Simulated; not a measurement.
# GePd: further runs on a relaxed guess, part 3 of 3

The task, for GePd: compute bands, density of states and charges, tighten the relaxation, compute its phonons and see how the gap depends on the functional.

DFT PBE, scalar-relativistic, plane waves, PAW.

**4. Phonon dispersion**

The input, input.yaml:

```yaml
crystal:
  lattice:
    - [5.8449321787, 0.0, 0.0]
    - [0.0, 3.5780705505, 0.0]
    - [0.0, 0.0, 6.3508592008]
  atoms:
    - { symbol: Ge, position: [0.8141694042, 0.75, 0.5777509572] }
    - { symbol: Ge, position: [0.1858305958, 0.25, 0.4222490428] }
    - { symbol: Ge, position: [0.6858305958, 0.25, 0.0777509572] }
    - { symbol: Ge, position: [0.3141694042, 0.75, 0.9222490428] }
    - { symbol: Pd, position: [0.9963519474, 0.75, 0.1905377421] }
    - { symbol: Pd, position: [0.0036480526, 0.25, 0.8094622579] }
    - { symbol: Pd, position: [0.5036480526, 0.25, 0.6905377421] }
    - { symbol: Pd, position: [0.4963519474, 0.75, 0.3094622579] }
basis:
  ecutwfc: 420
kpoints:
  mp_grid: { grid: [6, 10, 6] }
hamiltonian:
  xc: pbe
scf:
  occupations: { method: fermi_dirac, width: 0.15 }
output:
  eigenvalues: true
phonons:
  method: dfpt
  eigenvectors: true
  qmesh: [1, 2, 1]
  temperatures: { t_max: 1000, t_step: 100 }
  qpath:
    path:
      - [[0.0, 0.0, 0.0], [0.5, 0.0, 0.0], [0.5, 0.5, 0.0], [0.0, 0.5, 0.0], [0.0, 0.0, 0.0], [0.0, 0.0, 0.5], [0.5, 0.0, 0.5], [0.5, 0.5, 0.5], [0.0, 0.5, 0.5], [0.0, 0.0, 0.5]]
      - [[0.5, 0.0, 0.0], [0.5, 0.0, 0.5]]
      - [[0.0, 0.5, 0.0], [0.0, 0.5, 0.5]]
      - [[0.5, 0.5, 0.0], [0.5, 0.5, 0.5]]
    npoints: 8
```

On the command line:

```
> dft run input.yaml --threads 1 --pin off --max-ram 2560MiB --backend cpu --events-out ev --progress --plain --runs-dir out
```

What it wrote:

```text
Warning: RAYON_NUM_THREADS=1 ignored (pool sized by the plan → 1); use --threads N
band count auto-derived: 78 (N_el = 128.0; filled up to band 64; 77 by the electrons, moments and atoms)
Engine: dft, x86_64-unknown-linux-gnu
Pseudopotentials: kind: paw
Pseudopotential: Ge, paw, valence charge 14, recommended cutoff 420 eV (normal), Ge.paw
Pseudopotential: Pd, paw, valence charge 18, recommended cutoff 420 eV (normal), Pd.paw
Functional definition: PBE
  parameter kappa = 0.804
  parameter beta = 0.06672455060314922
  exchange = pbe_x(kappa = kappa, mu = beta*pi^2/3)
  correlation = pbe_c(beta = beta)
Crystal: 8 atoms, lattice volume = 132.819 Å³
Basis set: ecut = 420 eV, 2593 PW (Γ), exchange–correlation on 80×48×96 points (8 copies of the dense FFT grid, shifted against one another)
Bands: 78, of which v1, the nominal top of the filled ones, is band 64 counted from 1 (63 counted from 0)
Symmetry: 8 space group operations
k-points: 96 of 360
Non-local potential: Ge, projectors of the file, l = 0: 2, l = 1: 2, l = 2: 3, l = 3: 1
Non-local potential: Pd, projectors of the file, l = 0: 2, l = 1: 2, l = 2: 2, l = 3: 1
PAW form: soft (Blöchl's): semilocal exchange-correlation on the pseudo side does not see the compensation charge
PAW one-centre angular grid: Ge, 590 points (default); XC on 64 Gauss nodes
PAW one-centre angular grid: Pd, 590 points (default); XC on 64 Gauss nodes
Initial density: superposition of atomic densities (neutral atoms: chi_scale 0, normalization atom), corrected by the library's trained network
Initial wavefunctions: pseudopotential atomic-orbital guess
Functional: x = pbe(κ = 0.804, μ = 0.2195149727645171), c = pbe(β = 0.06672455060314922)
SCF iter   1: F=—  HF=-45075.051623 eV  |F-HF|=—  |Δ(HF+E_count)|=         —  Δρ=2.11e-3  dr2=1.96e-3  ethr=1.77e-3  ⟨swp⟩=5.2  Hψ=26263  notcnv=0  defer=59
preconditioner: auto → Kerker (q_TF=auto, 2.712 Å⁻¹)  [metal: Δε(μ)=0.028 eV  Ē_g=17.371 eV  σ=0.150 eV  W_gap=0.05  n_scr=42 (ndim 8)  ℏωp=31.6 eV  f_vac=0.001  D(μ)=2.25/eV (n_scr^D=8)]
SCF iter   2: F=—  HF=-45075.053434 eV  |F-HF|=—  |Δ(HF+E_count)|=   1.81e-3  Δρ=1.23e-3  dr2=7.38e-4  ethr=1.53e-6  ⟨swp⟩=3.2  Hψ=15581  notcnv=0  defer=59
SCF iter   3: F=—  HF=-45075.054086 eV  |F-HF|=—  |Δ(HF+E_count)|=   6.51e-4  Δρ=1.69e-4  dr2=2.72e-5  ethr=5.77e-7  ⟨swp⟩=2.0  Hψ=9959  notcnv=0  defer=59
SCF iter   4: F=—  HF=-45075.054076 eV  |F-HF|=—  |Δ(HF+E_count)|=   9.57e-6  Δρ=7.31e-5  dr2=5.34e-6  ethr=2.12e-8  ⟨swp⟩=2.0  Hψ=11711  notcnv=0  defer=59
SCF iter   5: F=—  HF=-45075.054077 eV  |F-HF|=—  |Δ(HF+E_count)|=   6.88e-7  Δρ=2.23e-5  dr2=8.44e-7  ethr=4.17e-9  ⟨swp⟩=2.1  Hψ=10835  notcnv=0  defer=59
SCF iter   6: F=—  HF=-45075.054077 eV  |F-HF|=—  |Δ(HF+E_count)|=   3.12e-8  Δρ=8.14e-6  dr2=9.61e-8  ethr=6.60e-10  ⟨swp⟩=2.1  Hψ=9708  notcnv=0  defer=59
SCF iter   7: F=—  HF=-45075.054077 eV  |F-HF|=—  |Δ(HF+E_count)|=   1.52e-8  Δρ=1.74e-6  dr2=5.50e-9  ethr=7.51e-11  ⟨swp⟩=2.0  Hψ=9952  notcnv=0  defer=59
SCF iter   8: F=—  HF=-45075.054077 eV  |F-HF|=—  |Δ(HF+E_count)|=   1.08e-9  Δρ=6.39e-7  dr2=5.38e-10  ethr=4.29e-12  ⟨swp⟩=2.1  Hψ=10116  notcnv=0  defer=59
SCF iter   9: F=—  HF=-45075.054077 eV  |F-HF|=—  |Δ(HF+E_count)|=  7.28e-11  Δρ=1.87e-7  dr2=5.18e-11  ethr=1.00e-12  ⟨swp⟩=2.0  Hψ=12501  notcnv=0  defer=59
SCF iter  10: F=-45075.054077 eV  HF=-45075.054077 eV  |F-HF|=0.00e0  |Δ(HF+E_count)|=    0.00e0  Δρ=5.56e-8  dr2=3.79e-12  ethr=1.00e-12  ⟨swp⟩=9.3  Hψ=33212  notcnv=0
SCF 1 converged in 10 iterations: F = -45075.054077 eV  dr2 = 3.79e-12
phonons: the bands overlap, so this run is a metal and interpolates without the dipole-dipole term. If the crystal is really an insulator or semiconductor, its LO-TO splitting is missing
NSCF: frozen V_eff on 96 k-points
WARN: eigensolver did not converge (k=0): 1 band(s) unlocked after 20 sweeps at ethr=2.55e-12 eV (storage-precision floor; scheduled 1.00e-12 eV) (lowest unlocked band 77, counted from 0; max residual 9.95e-6 eV among the unlocked bands, 9.95e-6 eV over every band; other slots of this pass that fall short are told together in one closing line; warning suppressed until the next SCF loop or pass starts)
NSCF: frozen V_eff on 120 k-points
DFPT response loops at q = (0, 0, 0) (fractional): preconditioner auto → Kerker (q_TF=auto, 2.712 Å⁻¹) (partly filled bands, converged f_vac=0.001); β = 1.00, the filter's whole step (`scf.mixing.beta` (0.50) is not read by the response loops under this deck's `scf.mixing.preconditioner`; to damp them name `kerker` or `kerker_dos`, under which they read `scf.mixing.beta`, and type it under 1.00, their step now; both keys bind the ground state too); Broyden in place of MSR1
the response loops of the zone centre start from zero, take more passes and end by a threshold: the memory limit or budget leaves too little room for the subspace of the ground state's own states beside the solves, or none could be made (phonons.method)
```

Run time: 35 min. Hardware: 1 thread of Intel Xeon Platinum 8259CL at 2.50GHz (Skylake/Cascade Lake), shared host.

The run hit its time limit, so its numbers aren't used.

**5. Linear response at Γ**

Changes to input.yaml since step 4:

```diff
@@ -27,10 +27 @@
   eigenvectors: true
-  qmesh: [1, 2, 1]
-  temperatures: { t_max: 1000, t_step: 100 }
-  qpath:
-    path:
-      - [[0.0, 0.0, 0.0], [0.5, 0.0, 0.0], [0.5, 0.5, 0.0], [0.0, 0.5, 0.0], [0.0, 0.0, 0.0], [0.0, 0.0, 0.5], [0.5, 0.0, 0.5], [0.5, 0.5, 0.5], [0.0, 0.5, 0.5], [0.0, 0.0, 0.5]]
-      - [[0.5, 0.0, 0.0], [0.5, 0.0, 0.5]]
-      - [[0.0, 0.5, 0.0], [0.0, 0.5, 0.5]]
-      - [[0.5, 0.5, 0.0], [0.5, 0.5, 0.5]]
-    npoints: 8
```

On the command line:

```
> dft run input.yaml --threads 1 --pin off --max-ram 2560MiB --backend cpu --events-out ev --progress --plain --runs-dir out
```

What it wrote:

```text
Warning: RAYON_NUM_THREADS=1 ignored (pool sized by the plan → 1); use --threads N
band count auto-derived: 78 (N_el = 128.0; filled up to band 64; 77 by the electrons, moments and atoms)
zone centre: on kpoints.mp_grid the ground state, and the responses unless they are solved on pairs of k-points, stand on 120 of the mesh's 360 k-points, reduced under 2 symmetry operations, with k and −k counted as one. Each operation leaves every solved displacement unchanged or reverses it
[... 9 set-up lines as earlier in the session ...]
Crystal: 8 atoms, lattice volume = 132.819 Å³
Basis set: ecut = 420 eV, 2593 PW (Γ), exchange–correlation on 80×48×96 points (8 copies of the dense FFT grid, shifted against one another)
Bands: 78, of which v1, the nominal top of the filled ones, is band 64 counted from 1 (63 counted from 0)
[... 1 set-up line as earlier in the session ...]
k-points: 120 of 360 (irreducible under 2 space group operations, time reversal used)
[... 8 set-up lines as earlier in the session ...]
SCF iter   1: F=—  HF=-45075.051625 eV  |F-HF|=—  |Δ(HF+E_count)|=         —  Δρ=2.11e-3  dr2=1.96e-3  ethr=1.77e-3  ⟨swp⟩=5.2  Hψ=32818  notcnv=0  defer=78
preconditioner: auto → Kerker (q_TF=auto, 2.712 Å⁻¹)  [metal: Δε(μ)=0.028 eV  Ē_g=17.371 eV  σ=0.150 eV  W_gap=0.05  n_scr=42 (ndim 8)  ℏωp=31.6 eV  f_vac=0.001  D(μ)=2.25/eV (n_scr^D=8)]
SCF iter   2: F=—  HF=-45075.053433 eV  |F-HF|=—  |Δ(HF+E_count)|=   1.81e-3  Δρ=1.23e-3  dr2=7.38e-4  ethr=1.53e-6  ⟨swp⟩=3.2  Hψ=19552  notcnv=0  defer=78
SCF iter   3: F=—  HF=-45075.054083 eV  |F-HF|=—  |Δ(HF+E_count)|=   6.50e-4  Δρ=1.69e-4  dr2=2.71e-5  ethr=5.77e-7  ⟨swp⟩=2.0  Hψ=12452  notcnv=0  defer=78
SCF iter   4: F=—  HF=-45075.054076 eV  |F-HF|=—  |Δ(HF+E_count)|=   7.38e-6  Δρ=7.30e-5  dr2=5.33e-6  ethr=2.12e-8  ⟨swp⟩=2.0  Hψ=14663  notcnv=0  defer=78
SCF iter   5: F=—  HF=-45075.054077 eV  |F-HF|=—  |Δ(HF+E_count)|=   9.79e-7  Δρ=2.23e-5  dr2=8.44e-7  ethr=4.17e-9  ⟨swp⟩=2.1  Hψ=13562  notcnv=0  defer=78
SCF iter   6: F=—  HF=-45075.054077 eV  |F-HF|=—  |Δ(HF+E_count)|=   3.10e-8  Δρ=8.15e-6  dr2=9.64e-8  ethr=6.60e-10  ⟨swp⟩=2.0  Hψ=12099  notcnv=0  defer=78
SCF iter   7: F=—  HF=-45075.054077 eV  |F-HF|=—  |Δ(HF+E_count)|=   1.52e-8  Δρ=1.74e-6  dr2=5.46e-9  ethr=7.53e-11  ⟨swp⟩=2.0  Hψ=12448  notcnv=0  defer=78
SCF iter   8: F=—  HF=-45075.054077 eV  |F-HF|=—  |Δ(HF+E_count)|=   1.08e-9  Δρ=6.34e-7  dr2=5.30e-10  ethr=4.27e-12  ⟨swp⟩=2.1  Hψ=12630  notcnv=0  defer=78
SCF iter   9: F=—  HF=-45075.054077 eV  |F-HF|=—  |Δ(HF+E_count)|=  6.55e-11  Δρ=1.86e-7  dr2=5.17e-11  ethr=1.00e-12  ⟨swp⟩=2.0  Hψ=15577  notcnv=0  defer=78
SCF iter  10: F=-45075.054077 eV  HF=-45075.054077 eV  |F-HF|=1.46e-11  |Δ(HF+E_count)|=    0.00e0  Δρ=5.55e-8  dr2=3.78e-12  ethr=1.00e-12  ⟨swp⟩=9.4  Hψ=41696  notcnv=0
SCF 1 converged in 10 iterations: F = -45075.054077 eV  dr2 = 3.78e-12
DFPT response loops at Γ: preconditioner auto → Kerker (q_TF=auto, 2.712 Å⁻¹) (partly filled bands, converged f_vac=0.001); β = 1.00, the filter's whole step (`scf.mixing.beta` (0.50) is not read by the response loops under this deck's `scf.mixing.preconditioner`; to damp them name `kerker` or `kerker_dos`, under which they read `scf.mixing.beta`, and type it under 1.00, their step now; both keys bind the ground state too); Broyden in place of MSR1
the response loops of the zone centre start from zero, take more passes and end by a threshold: the memory limit or budget leaves too little room for the subspace of the ground state's own states beside the solves, or none could be made (phonons.method)
```

Wall time 12 min (1 thread of Intel Xeon Platinum 8259CL at 2.50GHz (Skylake/Cascade Lake), shared host).

Time ran out before the run ended; nothing from it is used below.

**6. Level of theory: PBEsol**

The input, input.yaml:

```yaml
crystal:
  lattice:
    - [5.8741166517, 0.0, 0.0]
    - [0.0, 3.558189539, 0.0]
    - [0.0, 0.0, 6.3456686372]
  atoms:
    - { symbol: Ge, position: [0.8139010318, 0.75, 0.5770593248] }
    - { symbol: Ge, position: [0.1860989682, 0.25, 0.4229406752] }
    - { symbol: Ge, position: [0.6860989682, 0.25, 0.0770593248] }
    - { symbol: Ge, position: [0.3139010318, 0.75, 0.9229406752] }
    - { symbol: Pd, position: [0.9965938413, 0.75, 0.1904256822] }
    - { symbol: Pd, position: [0.0034061587, 0.25, 0.8095743178] }
    - { symbol: Pd, position: [0.5034061587, 0.25, 0.6904256822] }
    - { symbol: Pd, position: [0.4965938413, 0.75, 0.3095743178] }
basis:
  ecutwfc: 420
kpoints:
  mp_grid: { grid: [6, 10, 6] }
  band_path:
    path:
      - [[0.0, 0.0, 0.0], [0.5, 0.0, 0.0], [0.5, 0.5, 0.0], [0.0, 0.5, 0.0], [0.0, 0.0, 0.0], [0.0, 0.0, 0.5], [0.5, 0.0, 0.5], [0.5, 0.5, 0.5], [0.0, 0.5, 0.5], [0.0, 0.0, 0.5]]
      - [[0.5, 0.0, 0.0], [0.5, 0.0, 0.5]]
      - [[0.0, 0.5, 0.0], [0.0, 0.5, 0.5]]
      - [[0.5, 0.5, 0.0], [0.5, 0.5, 0.5]]
    npoints: 14
hamiltonian:
  xc: pbesol
scf:
  occupations: { method: gaussian, width: 0.1 }
  n_extra_bands: 20
output:
  forces: true
  stress: true
  eigenvalues: true
  populations: true
  dos: { projected: true, de: 0.02, nscf_kmesh: { grid: [8, 12, 8] } }
  bader: true
```

On the command line:

```
> dft run input.yaml --threads 1 --pin off --max-ram 2560MiB --backend cpu --events-out ev --progress --plain --runs-dir out
```

What it wrote:

```text
Warning: RAYON_NUM_THREADS=1 ignored (pool sized by the plan → 1); use --threads N
scf.n_extra_bands = 20 over 64 filled bands (N_el = 128.0): the run solves 84 bands
[... 4 set-up lines as earlier in the session ...]
Functional definition: PBEsol
  exchange = pbesol_x
  correlation = pbesol_c
Crystal: 8 atoms, lattice volume = 132.632 Å³
Basis set: ecut = 420 eV, 2597 PW (Γ), exchange–correlation on 80×48×90 points (8 copies of the dense FFT grid, shifted against one another)
Bands: 84, of which v1, the nominal top of the filled ones, is band 64 counted from 1 (63 counted from 0)
[... 2 set-up lines as earlier in the session ...]
k-points: 96 of 360
[... 3 set-up lines as earlier in the session ...]
PAW frozen core: Ge, regenerated for the run's functional, and the local potential with it (the file was generated under x = pbe(κ = 0.804, μ = 0.2195149727645171), c = pbe(β = 0.06672455060314922))
PAW frozen core: Pd, regenerated for the run's functional, and the local potential with it (the file was generated under x = pbe(κ = 0.804, μ = 0.2195149727645171), c = pbe(β = 0.06672455060314922))
[... 4 set-up lines as earlier in the session ...]
Functional: x = pbesol(κ = 0.804, μ = 0.12345679012345678), c = pbesol(β = 0.046)
SCF iter   1: F=—  HF=-44644.591910 eV  |F-HF|=—  |Δ(HF+E_count)|=         —  Δρ=8.46e-3  dr2=9.98e-2  ethr=1.77e-3  ⟨swp⟩=5.4  Hψ=29740  notcnv=0  defer=120
preconditioner: auto → Kerker (q_TF=auto, 2.712 Å⁻¹)  [metal: Δε(μ)=0.009 eV  Ē_g=18.983 eV  σ=0.100 eV  W_gap=0.05  n_scr=42 (ndim 8)  ℏωp=31.6 eV  f_vac=0.001  D(μ)=1.80/eV (n_scr^D=8)]
SCF iter   2: F=—  HF=-44644.574447 eV  |F-HF|=—  |Δ(HF+E_count)|=   1.75e-2  Δρ=3.40e-3  dr2=1.74e-2  ethr=7.79e-5  ⟨swp⟩=2.1  Hψ=11821  notcnv=0  defer=187
SCF iter   3: F=—  HF=-44644.571364 eV  |F-HF|=—  |Δ(HF+E_count)|=   3.08e-3  Δρ=8.15e-4  dr2=7.72e-4  ethr=1.36e-5  ⟨swp⟩=2.0  Hψ=8583  notcnv=0  defer=187
SCF iter   4: F=—  HF=-44644.571153 eV  |F-HF|=—  |Δ(HF+E_count)|=   2.11e-4  Δρ=3.44e-4  dr2=1.57e-4  ethr=6.03e-7  ⟨swp⟩=2.2  Hψ=10004  notcnv=0  defer=187
SCF iter   5: F=—  HF=-44644.571119 eV  |F-HF|=—  |Δ(HF+E_count)|=   3.37e-5  Δρ=9.75e-5  dr2=1.38e-5  ethr=1.23e-7  ⟨swp⟩=2.9  Hψ=13496  notcnv=0  defer=187
SCF iter   6: F=—  HF=-44644.571119 eV  |F-HF|=—  |Δ(HF+E_count)|=   3.65e-7  Δρ=2.44e-5  dr2=8.54e-7  ethr=1.08e-8  ⟨swp⟩=2.4  Hψ=9575  notcnv=0  defer=187
SCF iter   7: F=-44644.571119 eV  HF=-44644.571119 eV  |F-HF|=1.95e-8  |Δ(HF+E_count)|=   2.41e-8  Δρ=6.29e-6  dr2=4.54e-8  ethr=7.81e-11  ⟨swp⟩=8.6  Hψ=36610  notcnv=0
SCF 1 converged in 7 iterations: F = -44644.571119 eV  dr2 = 4.54e-8
NSCF: frozen V_eff on 172 k-points
NSCF: frozen V_eff on 175 k-points
```

It took 4.1 min on 1 thread of Intel Xeon Platinum 8259CL at 2.50GHz (Skylake/Cascade Lake), shared host.

It was stopped at the time limit.

**7. Outcome**

What follows sums up all 3 parts.

```
                 quantity                 value
                      gap          none (metal)
states at the Fermi level  2.29 per eV per cell
            Bader charges  Ge +0.37, Pd -0.37 e
```

There is no gap at this level. Of the projected weight within 0.25 eV of the Fermi level, the largest part is Ge 4p (51 %) and Pd 4d (35 %). Charge transfer between the atoms is small (Bader charges up to 0.4 e).
